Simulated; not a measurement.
# TaO (quartet): PBE, BLYP, r2SCAN, B97M-V, PBE0, B3LYP over vertical spin and charge gaps, def2-QZVPP, part 2 of 3

Earlier steps stand in the parts before.

### 14 r2SCAN, charge 0, sextet

Contents of in.yaml:

```yaml
crystal:
  periodic: [false, false, false]
  atoms:
    - {symbol: Ta, position_ang: [0.000000, 0.000000, 0.000000]}
    - {symbol: O, position_ang: [0.000000, 0.000000, 1.698600]}
basis:
  gaussian: {orbitals: "def2-QZVPP.json"}
magnetization: {spin_polarized: true, initial_magnetization: 5}
hamiltonian: {xc: {name: r2SCAN}}
```

Run with:

```sh
$ dft run in.yaml --threads 2 --pin off --events-out ev --progress --plain --max-ram 24576MiB --backend cuda --devices 0, --max-vram 18GiB
```

The log of the run, cut to the lines that bear on the results:

```text
Functional definition: r2SCAN
  name "r2SCAN"
  cite "Furness, Kaplan, Ning, Perdew & Sun, J. Phys. Chem. Lett. 11, 8208 (2020) doi:10.1021/acs.jpclett.0c02405"
  cite "Furness, Kaplan, Ning, Perdew & Sun, J. Phys. Chem. Lett. 11, 9248 (2020) doi:10.1021/acs.jpclett.0c03077"
  parent r2scan
[...]
568 factors; their error is unknown
[...]
mean field -3592.69152474 eV, -132.0289783204 hartree, gradient 4.0e-6 eV, S^2 8.756239; 17 other end points of the search recorded, 0 dependent functions left out
reference -3592.69154420 eV, -132.0289790355 hartree; 13, 8 occupied and 125, 130 virtual orbitals, 568 factors
Total energy: -3592.69154420 eV, -132.0289790355 hartree
```

Wall time 30 s (1 × H100 (card shared with other runs) with 2 threads of AMD EPYC 7R13, shared host); peak host memory 0.84 GiB.

From the report: ⟨S²⟩ of the determinant 8.756 (pure sextet: 8.75).

From charge 0, quartet: +119.7 kcal/mol.

### 15 r2SCAN, charge 1, triplet

in.yaml: that of step 14 with these lines changed.

```diff
@@ -7,3 +7,4 @@
   gaussian: {orbitals: "def2-QZVPP.json"}
-magnetization: {spin_polarized: true, initial_magnetization: 5}
+total_charge: 1
+magnetization: {spin_polarized: true, initial_magnetization: 2}
 hamiltonian: {xc: {name: r2SCAN}}
```

Same command.

The log of the run, cut to the lines that bear on the results:

```text
Functional definition: r2SCAN
  name "r2SCAN"
  cite "Furness, Kaplan, Ning, Perdew & Sun, J. Phys. Chem. Lett. 11, 8208 (2020) doi:10.1021/acs.jpclett.0c02405"
  cite "Furness, Kaplan, Ning, Perdew & Sun, J. Phys. Chem. Lett. 11, 9248 (2020) doi:10.1021/acs.jpclett.0c03077"
  parent r2scan
[...]
568 factors; their error is unknown
[...]
mean field -3590.37015401 eV, -131.9436695196 hartree, gradient 1.7e-5 eV, S^2 2.022461; 4 other end points of the search recorded, 0 dependent functions left out
reference -3590.37016613 eV, -131.9436699651 hartree; 11, 9 occupied and 127, 129 virtual orbitals, 568 factors
Total energy: -3590.37016613 eV, -131.9436699651 hartree
```

It took 21 s on 1 × H100 (card shared with other runs) with 2 threads of AMD EPYC 7R13, shared host; peak host memory 0.81 GiB.

From the report: ⟨S²⟩ of the determinant 2.022 (pure triplet: 2.00).

From charge 0, quartet: +173.3 kcal/mol.

### 16 r2SCAN, charge 1, quintet

in.yaml: that of step 15 with these lines changed.

```diff
@@ -8,3 +8,3 @@
 total_charge: 1
-magnetization: {spin_polarized: true, initial_magnetization: 2}
+magnetization: {spin_polarized: true, initial_magnetization: 4}
 hamiltonian: {xc: {name: r2SCAN}}
```

The command is unchanged.

The log of the run, cut to the lines that bear on the results:

```text
Functional definition: r2SCAN
  name "r2SCAN"
  cite "Furness, Kaplan, Ning, Perdew & Sun, J. Phys. Chem. Lett. 11, 8208 (2020) doi:10.1021/acs.jpclett.0c02405"
  cite "Furness, Kaplan, Ning, Perdew & Sun, J. Phys. Chem. Lett. 11, 9248 (2020) doi:10.1021/acs.jpclett.0c03077"
  parent r2scan
[...]
568 factors; their error is unknown
[...]
mean field -3586.34735240 eV, -131.7958342871 hartree, gradient 3.1e-6 eV, S^2 6.005670; 10 other end points of the search recorded, 0 dependent functions left out
reference -3586.34736439 eV, -131.7958347279 hartree; 12, 8 occupied and 126, 130 virtual orbitals, 568 factors
Total energy: -3586.34736439 eV, -131.7958347279 hartree
```

It took 18 s on 1 × H100 (card shared with other runs) with 2 threads of AMD EPYC 7R13, shared host; peak host memory 0.83 GiB.

From the report: ⟨S²⟩ of the determinant 6.006 (pure quintet: 6.00).

From charge 0, quartet: +266.0 kcal/mol.

### 17 B97M-V, charge 0, quartet

Contents of in.yaml:

```yaml
crystal:
  periodic: [false, false, false]
  atoms:
    - {symbol: Ta, position_ang: [0.000000, 0.000000, 0.000000]}
    - {symbol: O, position_ang: [0.000000, 0.000000, 1.698600]}
basis:
  gaussian: {orbitals: "def2-QZVPP.json"}
magnetization: {spin_polarized: true, initial_magnetization: 3}
hamiltonian: {xc: {name: B97M-V}}
```

The command is unchanged.

The log of the run, cut to the lines that bear on the results:

```text
Functional definition: B97M-V
  name "B97M-V"
  cite "Mardirossian & Head-Gordon, J. Chem. Phys. 142, 074111 (2015) doi:10.1063/1.4907719"
  cite "Becke, J. Chem. Phys. 107, 8554 (1997) doi:10.1063/1.475007"
  cite "Vydrov & Van Voorhis, J. Chem. Phys. 133, 244103 (2010) doi:10.1063/1.3521275"
  # Of w^i u^j: cxij and so on, Table III.
[...]
  gx(w, u) = cx00 + cx01*u + cx02*u^2 + (cx10 + cx11*u)*w
[...]
  gos(w, u) = cos00 + cos01*u + cos03*u^3 + cos10*w + cos32*w^3*u^2
[...]
      + integral(e_c_pw_mod_opposite_spin*gos(b97_w_opposite, b97_u_opposite)) + vv10(b, c)
568 factors; their error is unknown
[...]
mean field -3597.17755043 eV, -132.1938367239 hartree, gradient 2.7e-5 eV, S^2 3.778773; 9 other end points of the search recorded, 0 dependent functions left out
reference -3597.17761333 eV, -132.1938390353 hartree; 12, 9 occupied and 126, 129 virtual orbitals, 568 factors
Total energy: -3597.17761333 eV, -132.1938390353 hartree
```

Wall time 20 s (1 × H100 (card shared with other runs) with 2 threads of AMD EPYC 7R13, shared host); peak host memory 0.92 GiB.

From the report: ⟨S²⟩ of the determinant 3.779 (pure quartet: 3.75).

### 18 B97M-V, charge 0, doublet

in.yaml: that of step 17 with these lines changed.

```diff
@@ -7,3 +7,3 @@
   gaussian: {orbitals: "def2-QZVPP.json"}
-magnetization: {spin_polarized: true, initial_magnetization: 3}
+magnetization: {spin_polarized: true, initial_magnetization: 1}
 hamiltonian: {xc: {name: B97M-V}}
```

The command is unchanged.

The log of the run, cut to the lines that bear on the results:

```text
Functional definition: B97M-V
  name "B97M-V"
  cite "Mardirossian & Head-Gordon, J. Chem. Phys. 142, 074111 (2015) doi:10.1063/1.4907719"
  cite "Becke, J. Chem. Phys. 107, 8554 (1997) doi:10.1063/1.475007"
  cite "Vydrov & Van Voorhis, J. Chem. Phys. 133, 244103 (2010) doi:10.1063/1.3521275"
  # Of w^i u^j: cxij and so on, Table III.
[...]
  gx(w, u) = cx00 + cx01*u + cx02*u^2 + (cx10 + cx11*u)*w
[...]
  gos(w, u) = cos00 + cos01*u + cos03*u^3 + cos10*w + cos32*w^3*u^2
[...]
      + integral(e_c_pw_mod_opposite_spin*gos(b97_w_opposite, b97_u_opposite)) + vv10(b, c)
568 factors; their error is unknown
[...]
mean field -3597.48982750 eV, -132.2053126944 hartree, gradient 3.9e-6 eV, S^2 0.769841; 11 other end points of the search recorded, 0 dependent functions left out
reference -3597.48988350 eV, -132.2053147522 hartree; 11, 10 occupied and 127, 128 virtual orbitals, 568 factors
Total energy: -3597.48988350 eV, -132.2053147522 hartree
```

It took 26 s on 1 × H100 (card shared with other runs) with 2 threads of AMD EPYC 7R13, shared host; peak host memory 0.92 GiB.

From the report: ⟨S²⟩ of the determinant 0.770 (pure doublet: 0.75).

From charge 0, quartet: -7.2 kcal/mol.

### 19 B97M-V, charge 0, sextet

in.yaml: that of step 18 with these lines changed.

```diff
@@ -7,3 +7,3 @@
   gaussian: {orbitals: "def2-QZVPP.json"}
-magnetization: {spin_polarized: true, initial_magnetization: 1}
+magnetization: {spin_polarized: true, initial_magnetization: 5}
 hamiltonian: {xc: {name: B97M-V}}
```

Launched as before.

The log of the run, cut to the lines that bear on the results:

```text
Functional definition: B97M-V
  name "B97M-V"
  cite "Mardirossian & Head-Gordon, J. Chem. Phys. 142, 074111 (2015) doi:10.1063/1.4907719"
  cite "Becke, J. Chem. Phys. 107, 8554 (1997) doi:10.1063/1.475007"
  cite "Vydrov & Van Voorhis, J. Chem. Phys. 133, 244103 (2010) doi:10.1063/1.3521275"
  # Of w^i u^j: cxij and so on, Table III.
[...]
  gx(w, u) = cx00 + cx01*u + cx02*u^2 + (cx10 + cx11*u)*w
[...]
  gos(w, u) = cos00 + cos01*u + cos03*u^3 + cos10*w + cos32*w^3*u^2
[...]
      + integral(e_c_pw_mod_opposite_spin*gos(b97_w_opposite, b97_u_opposite)) + vv10(b, c)
568 factors; their error is unknown
[...]
mean field -3591.88871392 eV, -131.9994755670 hartree, gradient 9.2e-6 eV, S^2 8.755618; 12 other end points of the search recorded, 0 dependent functions left out
reference -3591.88877700 eV, -131.9994778849 hartree; 13, 8 occupied and 125, 130 virtual orbitals, 568 factors
Total energy: -3591.88877700 eV, -131.9994778849 hartree
```

Wall time 25 s (1 × H100 (card shared with other runs) with 2 threads of AMD EPYC 7R13, shared host); peak host memory 0.92 GiB.

From the report: ⟨S²⟩ of the determinant 8.756 (pure sextet: 8.75).

From charge 0, quartet: +122.0 kcal/mol.

### 20 B97M-V, charge 1, triplet

in.yaml: that of step 19 with these lines changed.

```diff
@@ -7,3 +7,4 @@
   gaussian: {orbitals: "def2-QZVPP.json"}
-magnetization: {spin_polarized: true, initial_magnetization: 5}
+total_charge: 1
+magnetization: {spin_polarized: true, initial_magnetization: 2}
 hamiltonian: {xc: {name: B97M-V}}
```

Launched as before.

The log of the run, cut to the lines that bear on the results:

```text
Functional definition: B97M-V
  name "B97M-V"
  cite "Mardirossian & Head-Gordon, J. Chem. Phys. 142, 074111 (2015) doi:10.1063/1.4907719"
  cite "Becke, J. Chem. Phys. 107, 8554 (1997) doi:10.1063/1.475007"
  cite "Vydrov & Van Voorhis, J. Chem. Phys. 133, 244103 (2010) doi:10.1063/1.3521275"
  # Of w^i u^j: cxij and so on, Table III.
[...]
  gx(w, u) = cx00 + cx01*u + cx02*u^2 + (cx10 + cx11*u)*w
[...]
  gos(w, u) = cos00 + cos01*u + cos03*u^3 + cos10*w + cos32*w^3*u^2
[...]
      + integral(e_c_pw_mod_opposite_spin*gos(b97_w_opposite, b97_u_opposite)) + vv10(b, c)
568 factors; their error is unknown
[...]
mean field -3589.88455615 eV, -131.9258241273 hartree, gradient 2.0e-5 eV, S^2 2.023872; 3 other end points of the search recorded, 0 dependent functions left out
reference -3589.88461012 eV, -131.9258261109 hartree; 11, 9 occupied and 127, 129 virtual orbitals, 568 factors
Total energy: -3589.88461012 eV, -131.9258261109 hartree
```

Wall time 30 s (1 × H100 (card shared with other runs) with 2 threads of AMD EPYC 7R13, shared host); peak host memory 0.91 GiB.

From the report: ⟨S²⟩ of the determinant 2.024 (pure triplet: 2.00).

From charge 0, quartet: +168.2 kcal/mol.

### 21 B97M-V, charge 1, quintet

in.yaml: that of step 20 with these lines changed.

```diff
@@ -8,3 +8,3 @@
 total_charge: 1
-magnetization: {spin_polarized: true, initial_magnetization: 2}
+magnetization: {spin_polarized: true, initial_magnetization: 4}
 hamiltonian: {xc: {name: B97M-V}}
```

Same command.

The log of the run, cut to the lines that bear on the results:

```text
Functional definition: B97M-V
  name "B97M-V"
  cite "Mardirossian & Head-Gordon, J. Chem. Phys. 142, 074111 (2015) doi:10.1063/1.4907719"
  cite "Becke, J. Chem. Phys. 107, 8554 (1997) doi:10.1063/1.475007"
  cite "Vydrov & Van Voorhis, J. Chem. Phys. 133, 244103 (2010) doi:10.1063/1.3521275"
  # Of w^i u^j: cxij and so on, Table III.
[...]
  gx(w, u) = cx00 + cx01*u + cx02*u^2 + (cx10 + cx11*u)*w
[...]
  gos(w, u) = cos00 + cos01*u + cos03*u^3 + cos10*w + cos32*w^3*u^2
[...]
      + integral(e_c_pw_mod_opposite_spin*gos(b97_w_opposite, b97_u_opposite)) + vv10(b, c)
568 factors; their error is unknown
[...]
mean field -3585.72820809 eV, -131.7730811535 hartree, gradient 1.0e-5 eV, S^2 6.005009; 16 other end points of the search recorded, 0 dependent functions left out
reference -3585.72826459 eV, -131.7730832297 hartree; 12, 8 occupied and 126, 130 virtual orbitals, 568 factors
Total energy: -3585.72826459 eV, -131.7730832297 hartree
```

It took 30 s on 1 × H100 (card shared with other runs) with 2 threads of AMD EPYC 7R13, shared host; peak host memory 0.92 GiB.

From the report: ⟨S²⟩ of the determinant 6.005 (pure quintet: 6.00).

From charge 0, quartet: +264.0 kcal/mol.

### 22 PBE0, charge 0, quartet

Contents of in.yaml:

```yaml
crystal:
  periodic: [false, false, false]
  atoms:
    - {symbol: Ta, position_ang: [0.000000, 0.000000, 0.000000]}
    - {symbol: O, position_ang: [0.000000, 0.000000, 1.698600]}
basis:
  gaussian: {orbitals: "def2-QZVPP.json"}
magnetization: {spin_polarized: true, initial_magnetization: 3}
hamiltonian: {xc: {name: PBE0}}
output: {orbitals: {seedname: orbitals}}
```

The command is unchanged.

The log of the run, cut to the lines that bear on the results:

```text
Functional definition: PBE0
  name "PBE0"
  cite "Adamo & Barone, J. Chem. Phys. 110, 6158 (1999) doi:10.1063/1.478522"
  cite "Perdew, Burke & Ernzerhof, Phys. Rev. Lett. 77, 3865 (1996) doi:10.1103/PhysRevLett.77.3865"
  parent pbe
[...]
647 factors; their error is unknown
[...]
mean field -3595.44036901 eV, -132.1299964842 hartree, gradient 3.4e-5 eV, S^2 3.770839; 1 other end points of the search recorded, 0 dependent functions left out
reference -3595.44040021 eV, -132.1299976306 hartree; 12, 9 occupied and 126, 129 virtual orbitals, 647 factors
Total energy: -3595.44040021 eV, -132.1299976306 hartree
```

Run time: 10 s. Hardware: 1 × H100 (card shared with other runs) with 2 threads of AMD EPYC 7R13, shared host; peak host memory 0.8 GiB.

From the report: ⟨S²⟩ of the determinant 3.771 (pure quartet: 3.75).

### 23 PBE0, charge 0, doublet

in.yaml: that of step 22 with these lines changed.

```diff
@@ -7,3 +7,3 @@
   gaussian: {orbitals: "def2-QZVPP.json"}
-magnetization: {spin_polarized: true, initial_magnetization: 3}
+magnetization: {spin_polarized: true, initial_magnetization: 1}
 hamiltonian: {xc: {name: PBE0}}
```

The command is unchanged.

The log of the run, cut to the lines that bear on the results:

```text
Functional definition: PBE0
  name "PBE0"
  cite "Adamo & Barone, J. Chem. Phys. 110, 6158 (1999) doi:10.1063/1.478522"
  cite "Perdew, Burke & Ernzerhof, Phys. Rev. Lett. 77, 3865 (1996) doi:10.1103/PhysRevLett.77.3865"
  parent pbe
[...]
647 factors; their error is unknown
[...]
mean field -3595.58349444 eV, -132.1352562465 hartree, gradient 3.3e-5 eV, S^2 1.052592; 7 other end points of the search recorded, 0 dependent functions left out
reference -3595.58352220 eV, -132.1352572668 hartree; 11, 10 occupied and 127, 128 virtual orbitals, 647 factors
Total energy: -3595.58352220 eV, -132.1352572668 hartree
```

It took 19 s on 1 × H100 (card shared with other runs) with 2 threads of AMD EPYC 7R13, shared host; peak host memory 0.8 GiB.

From the report: ⟨S²⟩ of the determinant 1.053 (pure doublet: 0.75).

From charge 0, quartet: -3.3 kcal/mol.

### 24 PBE0, charge 0, sextet

in.yaml: that of step 23 with these lines changed.

```diff
@@ -7,3 +7,3 @@
   gaussian: {orbitals: "def2-QZVPP.json"}
-magnetization: {spin_polarized: true, initial_magnetization: 1}
+magnetization: {spin_polarized: true, initial_magnetization: 5}
 hamiltonian: {xc: {name: PBE0}}
```

The command is unchanged.

The log of the run, cut to the lines that bear on the results:

```text
Functional definition: PBE0
  name "PBE0"
  cite "Adamo & Barone, J. Chem. Phys. 110, 6158 (1999) doi:10.1063/1.478522"
  cite "Perdew, Burke & Ernzerhof, Phys. Rev. Lett. 77, 3865 (1996) doi:10.1103/PhysRevLett.77.3865"
  parent pbe
[...]
647 factors; their error is unknown
[...]
mean field -3590.29794975 eV, -131.9410160620 hartree, gradient 1.1e-5 eV, S^2 8.754136; 5 other end points of the search recorded, 0 dependent functions left out
reference -3590.29798275 eV, -131.9410172748 hartree; 13, 8 occupied and 125, 130 virtual orbitals, 647 factors
Total energy: -3590.29798275 eV, -131.9410172748 hartree
```

Run time: 14 s. Hardware: 1 × H100 (card shared with other runs) with 2 threads of AMD EPYC 7R13, shared host; peak host memory 0.8 GiB.

From the report: ⟨S²⟩ of the determinant 8.754 (pure sextet: 8.75).

From charge 0, quartet: +118.6 kcal/mol.

### 25 PBE0, charge 1, triplet

in.yaml: that of step 24 with these lines changed.

```diff
@@ -7,3 +7,4 @@
   gaussian: {orbitals: "def2-QZVPP.json"}
-magnetization: {spin_polarized: true, initial_magnetization: 5}
+total_charge: 1
+magnetization: {spin_polarized: true, initial_magnetization: 2}
 hamiltonian: {xc: {name: PBE0}}
```

Same command.

The log of the run, cut to the lines that bear on the results:

```text
Functional definition: PBE0
  name "PBE0"
  cite "Adamo & Barone, J. Chem. Phys. 110, 6158 (1999) doi:10.1063/1.478522"
  cite "Perdew, Burke & Ernzerhof, Phys. Rev. Lett. 77, 3865 (1996) doi:10.1103/PhysRevLett.77.3865"
  parent pbe
[...]
647 factors; their error is unknown
[...]
mean field -3587.88504152 eV, -131.8523433200 hartree, gradient 1.9e-5 eV, S^2 2.018784; 1 other end points of the search recorded, 0 dependent functions left out
reference -3587.88506849 eV, -131.8523443113 hartree; 11, 9 occupied and 127, 129 virtual orbitals, 647 factors
Total energy: -3587.88506849 eV, -131.8523443113 hartree
```

Wall time 8 s (1 × H100 (card shared with other runs) with 2 threads of AMD EPYC 7R13, shared host); peak host memory 0.8 GiB.

From the report: ⟨S²⟩ of the determinant 2.019 (pure triplet: 2.00).

From charge 0, quartet: +174.2 kcal/mol.

(Part 2 of 3 ends here.)
